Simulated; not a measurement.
# TaN: Li interstitial

A defect calculation: Li interstitial in TaN, supercell of 16 sites.

Computed with an electronic-structure code (DFT PBE, scalar-relativistic, plane waves, PAW, unless a step's input says otherwise).

3 further runs of the same task are left out: 3 set aside as unsound or not needed.

## (1) Starting point

It takes space group P-6m2 (No. 187, hexagonal). The conventional cell has a = 2.950 Å, b = 2.950 Å, c = 2.898 Å, α = 90.00°, β = 90.00°, γ = 120.00°. Around Ta (site symmetry -6m2) lie 6 N at 2.24 Å. N (site symmetry -6m2) is surrounded by 6 Ta at 2.24 Å.

As a file:

```cif
data_structure
_symmetry_space_group_name_H-M 'P 1'
_symmetry_Int_Tables_number 1
_cell_length_a 2.9502
_cell_length_b 2.9502
_cell_length_c 2.8978
_cell_angle_alpha 90.000
_cell_angle_beta 90.000
_cell_angle_gamma 120.000
_cell_volume 21.84
loop_
_atom_site_label
_atom_site_type_symbol
_atom_site_fract_x
_atom_site_fract_y
_atom_site_fract_z
_atom_site_occupancy
Ta1 Ta 0.33333 0.66667 0.50000 1
N1 N 0.00000 0.00000 0.00000 1
```

It is the result of an earlier relaxation at this level (volume 10.92 Å³/atom; gap on the mesh: none (metal)).

## (2) Host supercell without the defect

input.yaml reads:

```yaml
crystal:
  lattice:
    - [0.0, 0.0, -5.7955432028]
    - [2.9501846797, -5.1098697569, 0.0]
    - [-5.9003693593, 0.0, 0.0]
  atoms:
    - { symbol: Ta, position: [0.25, 0.1666666667, 0.3333333333] }
    - { symbol: Ta, position: [0.75, 0.1666666667, 0.3333333333] }
    - { symbol: Ta, position: [0.25, 0.6666666667, 0.3333333333] }
    - { symbol: Ta, position: [0.75, 0.6666666667, 0.3333333333] }
    - { symbol: Ta, position: [0.25, 0.1666666667, 0.8333333333] }
    - { symbol: Ta, position: [0.75, 0.1666666667, 0.8333333333] }
    - { symbol: Ta, position: [0.25, 0.6666666667, 0.8333333333] }
    - { symbol: Ta, position: [0.75, 0.6666666667, 0.8333333333] }
    - { symbol: "N", position: [0.5, 0.0, 0.5] }
    - { symbol: "N", position: [0.0, 0.0, 0.5] }
    - { symbol: "N", position: [0.5, 0.5, 0.5] }
    - { symbol: "N", position: [0.0, 0.5, 0.5] }
    - { symbol: "N", position: [0.5, 0.0, 0.0] }
    - { symbol: "N", position: [0.0, 0.0, 0.0] }
    - { symbol: "N", position: [0.5, 0.5, 0.0] }
    - { symbol: "N", position: [0.0, 0.5, 0.0] }
basis:
  ecutwfc: 420
  xc_grid: 2
kpoints:
  mp_grid: { grid: [7, 8, 8], shift: [0.0, 0.0, 0.0] }
hamiltonian:
  xc: pbe
scf:
  occupations: { method: gaussian, width: 0.1 }
output:
  forces: true
  stress: true
  eigenvalues: true
  write_density: true
  write_potential: true
  elf: true
  volumetric_format: npy
```

The run is started by

```console
> dft run input.yaml --threads 4 --pin off --max-ram 10240MiB --backend cpu --events-out ev --progress --plain --runs-dir out
```

The log of the run, cut to the lines that bear on the results:

```text
Warning: RAYON_NUM_THREADS=4 ignored (pool sized by the plan → 4); use --threads N
[...]
Pseudopotentials: kind: paw
Pseudopotential: Ta, paw, valence charge 13, recommended cutoff 420 eV (normal), Ta.paw
Pseudopotential: N, paw, valence charge 5, recommended cutoff 420 eV (normal), N.paw
Functional definition: PBE
[...]
Crystal: 16 atoms, lattice volume = 174.736 Å³
Basis set: ecut = 420 eV, 3379 PW (Γ), exchange–correlation on 80×80×80 points (8 copies of the dense FFT grid, shifted against one another)
Bands: 88, of which v1, the nominal top of the filled ones, is band 72 counted from 1 (71 counted from 0)
Symmetry: 96 space group operations
Space group: P-6m2 (ITA 187), of the structure as read, at distance tolerance 5.6e-5 Å
k-points: 40 of 448 (time reversal used)
[...]
SCF iter   1: F=—  HF=-82548.224679 eV  |F-HF|=—  |Δ(HF+E_count)|=         —  Δρ=7.89e-3  dr2=4.70e-2  ethr=1.77e-3  ⟨swp⟩=5.5  Hψ=13506  notcnv=0  defer=17
[...]
SCF iter   7: F=-82548.235550 eV  HF=-82548.235550 eV  |F-HF|=1.01e-8  |Δ(HF+E_count)|=   3.23e-9  Δρ=3.33e-6  dr2=2.04e-8  ethr=6.94e-11  ⟨swp⟩=14.5  Hψ=24075  notcnv=0
[...]
SCF converged after 7 iterations
Free energy (F): -82548.235550 eV
[...]
E sigma→0 (E₀):  -82548.234158 eV
Entropy (-TS):   -0.002783 eV (-0.174 meV/atom)
Fermi energy:    19.960414 eV
[...]
--- Forces (eV/Å), atoms counted from 1 ---
  atom   1  Ta     0.00000000    -0.00000000     0.00000000
  atom   2  Ta     0.00000000     0.00000000     0.00000000
  atom   3  Ta     0.00000000     0.00000000     0.00000000
  atom   4  Ta     0.00000000     0.00000000     0.00000000
  atom   5  Ta     0.00000000     0.00000000     0.00000000
  atom   6  Ta     0.00000000    -0.00000000     0.00000000
  atom   7  Ta     0.00000000    -0.00000000     0.00000000
  atom   8  Ta     0.00000000     0.00000000     0.00000000
[...]
--- Stress (GPa, compression-positive) ---
        0.002172      -0.000000      -0.000000
       -0.000000       0.002172       0.000000
        0.000000       0.000000      -0.000157
  P = ⅓ Tr σ = 0.0014 GPa (0.014 kbar)
--- Band table (eV; the first three rows and the last of 40) ---
[...]
```

Wall time 21 s (4 threads of Intel Xeon at 2.70GHz, shared host); peak memory 0.92 GiB.

Density in a lattice plane of the grid's cell (edges 5.80 and 5.90 Å, at 0.167 of the third edge), which holds Ta.

Values in e/Å³, 12 rows by 12 columns:
```
0.30 0.50 2.55 4.03 2.52 0.46 0.30 0.46 2.52 4.03 2.55 0.50
0.28 0.88 4.28 3.23 4.17 0.80 0.30 0.80 4.17 3.23 4.28 0.88
0.30 0.50 2.54 4.02 2.51 0.46 0.30 0.46 2.51 4.02 2.54 0.50
0.43 0.37 0.43 0.68 0.43 0.36 0.43 0.36 0.43 0.68 0.43 0.37
0.58 0.43 0.30 0.30 0.30 0.43 0.57 0.43 0.30 0.30 0.30 0.43
0.43 0.36 0.43 0.69 0.44 0.36 0.43 0.36 0.44 0.69 0.43 0.36
0.30 0.50 2.55 4.03 2.52 0.46 0.30 0.46 2.52 4.03 2.55 0.50
0.28 0.88 4.28 3.23 4.17 0.80 0.30 0.80 4.17 3.23 4.28 0.88
0.30 0.50 2.54 4.02 2.51 0.46 0.30 0.46 2.51 4.02 2.54 0.50
0.43 0.37 0.43 0.68 0.43 0.36 0.43 0.36 0.43 0.68 0.43 0.37
0.58 0.43 0.30 0.30 0.30 0.43 0.57 0.43 0.30 0.30 0.30 0.43
0.43 0.36 0.43 0.69 0.44 0.36 0.43 0.36 0.44 0.69 0.43 0.36
```
Columns run along the first of these edges and rows up along the second, over one cell in 12 and 12 even steps from the bottom left corner. Atoms in the plane (fractional): Ta at (0.25, 0.33), Ta at (0.75, 0.33), Ta at (0.25, 0.83), Ta at (0.75, 0.83).

ELF in the same plane.

Ten even steps from '0' (0.09) to '9' (0.71):
```
431258985113431158985213
212699789611211698799621
224993039942224993039942
224994149931213994149942
321489998412321489998412
541037863014541036873014
875212221257875212221257
987433333478987433333478
986422222468986422222468
763102321136763112320136
431258985113431158985213
212699789611211698799621
224993039942224993039942
224994149931213994149942
321489998412321489998412
541037863014541036873014
875212221257875212221257
987433333478987433333478
986422222468986422222468
763102321136763112320136
```
Columns run along the first of these edges and rows up along the second, over one cell in 24 and 20 even steps from the bottom left corner. Atoms in the plane (fractional): Ta at (0.25, 0.33), Ta at (0.75, 0.33), Ta at (0.25, 0.83), Ta at (0.75, 0.83).

Both are smooth fields of the valence electrons: close to the nuclei they are not physical.

Maxima of ELF outside the ion cores: 0.84 in the shell around N, 0.7 Å from N; 0.82 between the atoms, 1.7 Å from Ta.

## (3) Changing settings: occupations.width 0.2

Changes to input.yaml since step 2:

```diff
@@ -30,10 +30,6 @@
 scf:
-  occupations: { method: gaussian, width: 0.1 }
+  occupations: { method: gaussian, width: 0.2 }
 output:
   forces: true
+  eigenvalues: true
   stress: true
-  eigenvalues: true
-  write_density: true
-  write_potential: true
-  elf: true
-  volumetric_format: npy
```

The run is started by

```console
> dft run input.yaml --threads 4 --pin off --max-ram 10240MiB --backend cpu --events-out ev --progress --plain --runs-dir out
```

The log of the run, cut to the lines that bear on the results:

```text
Warning: RAYON_NUM_THREADS=4 ignored (pool sized by the plan → 4); use --threads N
[...]
[... 4 set-up lines as earlier in the session ...]
[...]
Crystal: 16 atoms, lattice volume = 174.736 Å³
Basis set: ecut = 420 eV, 3379 PW (Γ), exchange–correlation on 80×80×80 points (8 copies of the dense FFT grid, shifted against one another)
Bands: 88, of which v1, the nominal top of the filled ones, is band 72 counted from 1 (71 counted from 0)
[... 2 set-up lines as earlier in the session ...]
k-points: 40 of 448 (time reversal used)
[...]
SCF converged after 7 iterations
Free energy (F): -82548.239423 eV
[...]
E sigma→0 (E₀):  -82548.234181 eV
Entropy (-TS):   -0.010484 eV (-0.655 meV/atom)
Fermi energy:    19.944579 eV
[...]
--- Forces (eV/Å), atoms counted from 1 ---
  atom   1  Ta     0.00000000    -0.00000000     0.00000000
  atom   2  Ta     0.00000000     0.00000000     0.00000000
  atom   3  Ta     0.00000000    -0.00000000     0.00000000
  atom   4  Ta     0.00000000     0.00000000     0.00000000
  atom   5  Ta     0.00000000    -0.00000000     0.00000000
  atom   6  Ta    -0.00000000    -0.00000000     0.00000000
  atom   7  Ta     0.00000000    -0.00000000     0.00000000
  atom   8  Ta     0.00000000     0.00000000     0.00000000
[...]
--- Stress (GPa, compression-positive) ---
        0.001558      -0.000000      -0.000000
       -0.000000       0.001558      -0.000000
       -0.000000       0.000000       0.011450
  P = ⅓ Tr σ = 0.0049 GPa (0.049 kbar)
--- Band table (eV; the first three rows and the last of 40) ---
[...]
```

Run time: 14 s. Hardware: 4 threads of Intel Xeon at 2.70GHz, shared host; peak memory 0.91 GiB.

```csv
run,ending,energy change,pressure (GPa),gap (eV),force (eV/Å),cycles,time
step 2,converged,0,0.0,0.00,0.00,7,21 s
variant,converged,0.0 meV/atom (σ→0),0.0,0.00,0.00,7,14 s
```

Changing the smearing leaves the energy as it was (0.0 meV/atom).

The supercell's rows, in vectors of the relaxed cell: 0 0 -2; 0 -2 0; -2 0 0.

## (4) Making the defect

The extra atom is put at (0.875, 0.833, 0.667) of the supercell, the middle of a void of radius 1.85 Å. The other atoms start on their ideal sites. Its neighbours are 3 Ta at 1.85 Å, 3 N at 1.85 Å.

## (5) Relaxing the defect

Changes to input.yaml since step 2:

```diff
@@ -22,2 +22,3 @@
     - { symbol: "N", position: [0.0, 0.5, 0.0] }
+    - { symbol: Li, position: [0.875, 0.8333333333, 0.6666666667] }
 basis:
@@ -33,7 +34,7 @@
   forces: true
-  stress: true
+  stress: false
   eigenvalues: true
-  write_density: true
-  write_potential: true
-  elf: true
-  volumetric_format: npy
+relax:
+  adjacent_minimum: "off"
+  f_tol: 0.025
+  max_steps: 45
```

The run is started by

```console
> dft run input.yaml --threads 4 --pin off --max-ram 10240MiB --backend cpu --events-out ev --progress --plain --runs-dir out
```

The log of the run, cut to the lines that bear on the results:

```text
Warning: RAYON_NUM_THREADS=4 ignored (pool sized by the plan → 4); use --threads N
[...]
[... 3 set-up lines as earlier in the session ...]
Pseudopotential: Li, paw, valence charge 3, recommended cutoff 420 eV (normal), Li.paw
[... 1 set-up line as earlier in the session ...]
[...]
Crystal: 17 atoms, lattice volume = 174.736 Å³
Basis set: ecut = 420 eV, 3379 PW (Γ), exchange–correlation on 80×80×80 points (8 copies of the dense FFT grid, shifted against one another)
Bands: 91, of which v1, the nominal top of the filled ones, is band 74 counted from 1 (73 counted from 0)
Symmetry: 6 space group operations
Space group: P3m1 (ITA 156), of the structure as read, at distance tolerance 5.6e-5 Å
k-points: 55 of 448 (time reversal used)
[...]
SCF iter   1: F=—  HF=-82744.680875 eV  |F-HF|=—  |Δ(HF+E_count)|=         —  Δρ=1.26e-2  dr2=5.25e-1  ethr=1.77e-3  ⟨swp⟩=5.6  Hψ=19463  notcnv=0  defer=1
[...]
relax step   1: F+E_penalty+E_count = -82744.60046250 eV  Δ(F+E_penalty+E_count) = +0.000e0 eV  max|allowed force component| = 1.080e1 eV/Å  Δτ_max = 0.0000 Å  (6 SCF iters, dr2 threshold 1.56e-5 eV, accepted)
[...]
relax step   4: F+E_penalty+E_count = -82749.24476375 eV  Δ(F+E_penalty+E_count) = -5.698e-1 eV  max|allowed force component| = 1.220e0 eV/Å  Δτ_max = 0.1951 Å  (6 SCF iters, dr2 threshold 1.00e-4 eV, accepted)
[...]
relax step   5: F+E_penalty+E_count = -82749.33414653 eV  Δ(F+E_penalty+E_count) = -8.938e-2 eV  max|allowed force component| = 7.647e-2 eV/Å  Δτ_max = 0.0968 Å  (5 SCF iters, dr2 threshold 1.00e-4 eV, accepted)
[...]
SCF iter   5: F=-82749.334674 eV  HF=-82749.334674 eV  |F-HF|=1.80e-8  |Δ(HF+E_count)|=   6.73e-8  Δρ=2.73e-6  dr2=2.59e-8  ethr=6.80e-11  ⟨swp⟩=10.8  Hψ=20468  notcnv=0
[...]
```

## (6) More of the same log: Li interstitial, charge +0, atoms relaxed at the host's cell

The log, continued:

```text
relax step   6: F+E_penalty+E_count = -82749.33467391 eV  Δ(F+E_penalty+E_count) = -5.274e-4 eV  max|allowed force component| = 1.026e-2 eV/Å  Δτ_max = 0.0025 Å  (5 SCF iters, accepted)
SCF converged after 5 iterations
Free energy (F): -82749.334674 eV
Harris-Foulkes:  -82749.334674 eV  (|F-HF|=1.80e-8)
Internal energy: -82749.322099 eV  (E = F + TS)
E sigma→0 (E₀):  -82749.328386 eV
Entropy (-TS):   -0.012575 eV (-0.740 meV/atom)
Fermi energy:    21.170482 eV
--- Per-component energies (eV) ---
  E_band       = -442.739792
  E_kinetic    = 4036.777806
  E_local      = -4841.715065  (includes V_loc(G=0)·N_el)
  E_nonlocal   = 448.565595
  E_hartree    = 1635.310461
  E_xc         = -2256.280178
  E_vxc        = -2280.779271  (∫ρ·V_xc dr)
  E_paw        = -68216.823935  (= ΣΔE_a)
  E_vpaw       = -1076.212136  (= ΣTr[D̂ρ^β])
  E_aug_tail   = 0.001779  (compensation charges beyond the density's cutoff)
  E_ewald      = -13555.158563
  E_smearing   = -0.012575  (= −TS)
  E_closure    = -0.000000  (closes the sum)
  Σ components = -82749.334674   (vs F -82749.334674, Δ=0.00e0)
--- Forces (eV/Å), atoms counted from 1 ---
  atom   1  Ta     0.00000000     0.00000000     0.00021258
  atom   2  Ta     0.00000000     0.00000000    -0.00073816
  atom   3  Ta    -0.00070383    -0.00040636    -0.00446046
  atom   4  Ta    -0.00032008    -0.00018480     0.00470125
  atom   5  Ta    -0.00000000     0.00081272    -0.00446046
  atom   6  Ta    -0.00000000     0.00036960     0.00470125
  atom   7  Ta     0.00070383    -0.00040636    -0.00446046
  atom   8  Ta     0.00032008    -0.00018480     0.00470125
  atom   9  N     -0.00158148     0.00091307     0.00000679
  atom  10  N      0.00888432    -0.00512936     0.00012470
  atom  11  N      0.00000000    -0.00182614     0.00000679
  atom  12  N     -0.00000000     0.01025873     0.00012470
  atom  13  N      0.00158148     0.00091307     0.00000679
  atom  14  N     -0.00888432    -0.00512936     0.00012470
  atom  15  N     -0.00000000    -0.00000000    -0.00017928
  atom  16  N     -0.00000000    -0.00000000    -0.00055550
  atom  17  Li     0.00000000     0.00000000     0.00012258
  max |Σ_I F_I| component: 2.09e-5 eV/Å
--- Band table (eV; the first three rows and the last of 55) ---
  k-point 0: bands = ["-48.0750", "-48.0254", "-48.0022", "-48.0022", "-47.9948", "-47.9550", "-47.9550", "-47.9486", "-25.8904", "-15.3866", "-15.2225", "-15.1656", "-15.1656", "-15.1374", "-15.1374", "-15.1140", "-15.0859", "-14.9785", "-14.9785", "-14.4985", "-14.4194", "-14.4194", "-14.3826", "-14.3826", "-14.3495", "-14.3334", "-14.3071", "-14.3071", "-14.2552", "-14.1621", "-14.1621", "-14.0817", "-14.0817", "2.5674", "4.2833", "4.3332", "4.3332", "4.7060", "4.7561", "4.7561", "5.1217", "10.8898", "11.8853", "11.8853", "12.2418", "12.8979", "13.0378", "13.0378", "13.8767", "13.8767", "14.2639", "14.2639", "14.4063", "14.7340", "14.7433", "15.1767", "15.1767", "15.6424", "15.6424", "16.0633", "16.3084", "16.3084", "16.8367", "16.8367", "16.9064", "16.9276", "16.9276", "17.0144", "17.2118", "19.1937", "19.9177", "19.9177", "20.2121", "20.2121", "22.3772", "22.5461", "23.1254", "23.1254", "23.2591", "23.2591", "23.3481", "23.6754", "23.6754", "24.0542", "24.0542", "24.1880", "24.1910", "24.1910", "24.2454", "24.2454", "24.5306"]
  k-point 1: bands = ["-48.0722", "-48.0228", "-48.0044", "-48.0022", "-47.9953", "-47.9572", "-47.9550", "-47.9490", "-25.8903", "-15.3785", "-15.2025", "-15.1653", "-15.1624", "-15.1199", "-15.1167", "-15.1101", "-15.0632", "-14.9594", "-14.9505", "-14.4934", "-14.4411", "-14.4266", "-14.3907", "-14.3837", "-14.3580", "-14.3352", "-14.3235", "-14.3131", "-14.2622", "-14.2023", "-14.1705", "-14.1181", "-14.0894", "2.6401", "4.2816", "4.3422", "4.3467", "4.6580", "4.7456", "4.7620", "5.0972", "11.0094", "11.9531", "11.9726", "12.2891", "12.9246", "13.0618", "13.1022", "13.5288", "13.6410", "14.2170", "14.3943", "14.7434", "14.7797", "15.0179", "15.1989", "15.2259", "15.4385", "15.6983", "16.1479", "16.1669", "16.1922", "16.4338", "16.4983", "16.9044", "16.9508", "17.1005", "17.4287", "17.4769", "19.0596", "19.7454", "19.8227", "19.9276", "20.3464", "22.6396", "22.7940", "22.8643", "22.9284", "23.1997", "23.2718", "23.4239", "23.5086", "23.6897", "23.7592", "23.8989", "23.9909", "24.1220", "24.1580", "24.2026", "24.2942", "24.4604"]
  k-point 2: bands = ["-48.0646", "-48.0153", "-48.0116", "-48.0022", "-47.9959", "-47.9642", "-47.9550", "-47.9495", "-25.8902", "-15.3556", "-15.1920", "-15.1603", "-15.1401", "-15.1175", "-15.0654", "-15.0195", "-15.0045", "-14.9074", "-14.8673", "-14.4991", "-14.4788", "-14.4732", "-14.4226", "-14.3946", "-14.3622", "-14.3523", "-14.3461", "-14.3363", "-14.3144", "-14.2550", "-14.2195", "-14.1942", "-14.1111", "2.8467", "4.2106", "4.3638", "4.3738", "4.5549", "4.7588", "4.7766", "5.0289", "11.3438", "12.1316", "12.1866", "12.4551", "12.8915", "13.0749", "13.1867", "13.2653", "13.2717", "14.3823", "14.5752", "14.7483", "14.8692", "15.2543", "15.2961", "15.3760", "15.4376", "15.7564", "15.9113", "15.9301", "16.0629", "16.0989", "16.4965", "16.7924", "16.8063", "17.1195", "18.0613", "18.0803", "18.7112", "19.2884", "19.4726", "19.5817", "20.7461", "22.2827", "22.4226", "22.7440", "22.9384", "23.0997", "23.1397", "23.2789", "23.3420", "23.4360", "23.5602", "23.6987", "23.8938", "23.9244", "24.0400", "24.1828", "24.3713", "24.4062"]
  k-point 54: bands = ["-48.0236", "-48.0093", "-48.0087", "-48.0004", "-47.9958", "-47.9871", "-47.9732", "-47.9607", "-25.8898", "-15.0235", "-14.9463", "-14.9203", "-14.9113", "-14.8988", "-14.8318", "-14.8020", "-14.7665", "-14.7552", "-14.7461", "-14.7289", "-14.7187", "-14.6878", "-14.6720", "-14.6519", "-14.6400", "-14.6311", "-14.5973", "-14.3881", "-14.3595", "-14.3044", "-14.2788", "-14.2723", "-14.2493", "3.9716", "4.0568", "4.2689", "4.3539", "4.4501", "4.5318", "4.6617", "4.8793", "12.9386", "13.1237", "13.2748", "13.3453", "13.4374", "13.5321", "13.6086", "13.7068", "13.7491", "13.9617", "14.0293", "14.1183", "14.3070", "14.3457", "14.3935", "14.5179", "14.6970", "14.7788", "15.2089", "15.6421", "15.7206", "15.8600", "16.0110", "16.0316", "18.2761", "18.4819", "18.5692", "18.6685", "18.6959", "18.8025", "19.3838", "19.7610", "21.4202", "21.4589", "21.5032", "21.7667", "21.8759", "22.1420", "22.6623", "23.1248", "23.1613", "23.3359", "23.4409", "23.5118", "23.7489", "23.9765", "23.9825", "24.1341", "24.2860", "24.4146"]
--- Relaxed structure (6 steps of the walk, 6 accepted, 0 SCFs on fresh bases) ---
  F+E_penalty+E_count = -82749.33467391 eV   max|allowed force component| = 1.026e-2 eV/Å
  atoms:
    - { symbol: Ta, position: [0.24370600601515693, 0.16666666666666669, 0.33333333333333337] }
    - { symbol: Ta, position: [0.7415851962765105, 0.16666666666666669, 0.33333333333333337] }
    - { symbol: Ta, position: [0.24743001274055615, 0.6628341806101267, 0.32566836122025333] }
    - { symbol: Ta, position: [0.7378650541137207, 0.6628356924628536, 0.3256713849257073] }
    - { symbol: Ta, position: [0.24743001274055615, 0.1743316387797468, 0.8371658193898734] }
    - { symbol: Ta, position: [0.7378650541137207, 0.17432861507429276, 0.8371643075371463] }
    - { symbol: Ta, position: [0.24743001274055615, 0.6628341806101267, 0.8371658193898734] }
    - { symbol: Ta, position: [0.7378650541137207, 0.6628356924628536, 0.8371643075371464] }
    - { symbol: N, position: [0.4926469936651547, 0.000812303427200531, 0.4991876965727995] }
    - { symbol: N, position: [-0.0073517592202102175, 0.00481500254115492, 0.4951849974588452] }
    - { symbol: N, position: [0.4926469936651547, 0.49837539314559903, 0.4991876965727996] }
    - { symbol: N, position: [-0.007351759220210219, 0.4903699949176903, 0.4951849974588452] }
    - { symbol: N, position: [0.4926469936651547, 0.0008123034272005312, 0.001624606854401044] }
    - { symbol: N, position: [-0.00735175922021022, 0.004815002541154922, 0.009630005082309823] }
    - { symbol: N, position: [0.4926462044773936, 0.5, 0.0] }
    - { symbol: N, position: [-0.007359117185356571, 0.5, 0.0] }
    - { symbol: Li, position: [0.9926508065186322, 0.8333333333333335, 0.6666666666666667] }
```

It took 2.5 min on 4 threads of Intel Xeon at 2.70GHz, shared host; peak memory 1.1 GiB.

Step by step:

```csv
step,energy from step 1 (eV/cell),largest force component (eV/Å)
1,0.0000,10.8039
2,-2.9144,6.8640
3,-4.0745,3.9357
4,-4.6443,1.2197
5,-4.7337,0.0765
6,-4.7342,0.0103
```

Step 1 is the start.


## (7) Energies of the defect

| charge | E(defect cell) - E(host) (eV) | formation energy (eV) | moment over the host's (μB) | largest move (Å) | neighbours |
| --- | --- | --- | --- | --- | --- |
| 0 | -201.094 | 3.59 | 0.00 | 0.72 | 3 N at 1.75 Å |

Atoms are taken from and returned to the elements' standard states: Li -204.686 eV an atom at this level.

## (8) What came out

| quantity | value |
| --- | --- |
| formation energy, neutral | 3.59 eV |
| nearest atoms after relaxation, one image of each, neutral | 3 N at 1.75 Å |
| step 3, run with occupations.width 0.2 (against step 2) | 0.0 meV/atom |

In words: Forming the neutral defect takes 3.59 eV with the elements as reservoirs. Spin polarisation was off in the neutral run, so a moment could not show there. With 16 host sites the defect feels its images, so energies are good to tenths of an eV at best. A distortion of lower symmetry was not tried. Spin-orbit coupling is left out for Ta. The final runs have no spin polarisation, so no magnetic state was tried and one may lie lower.
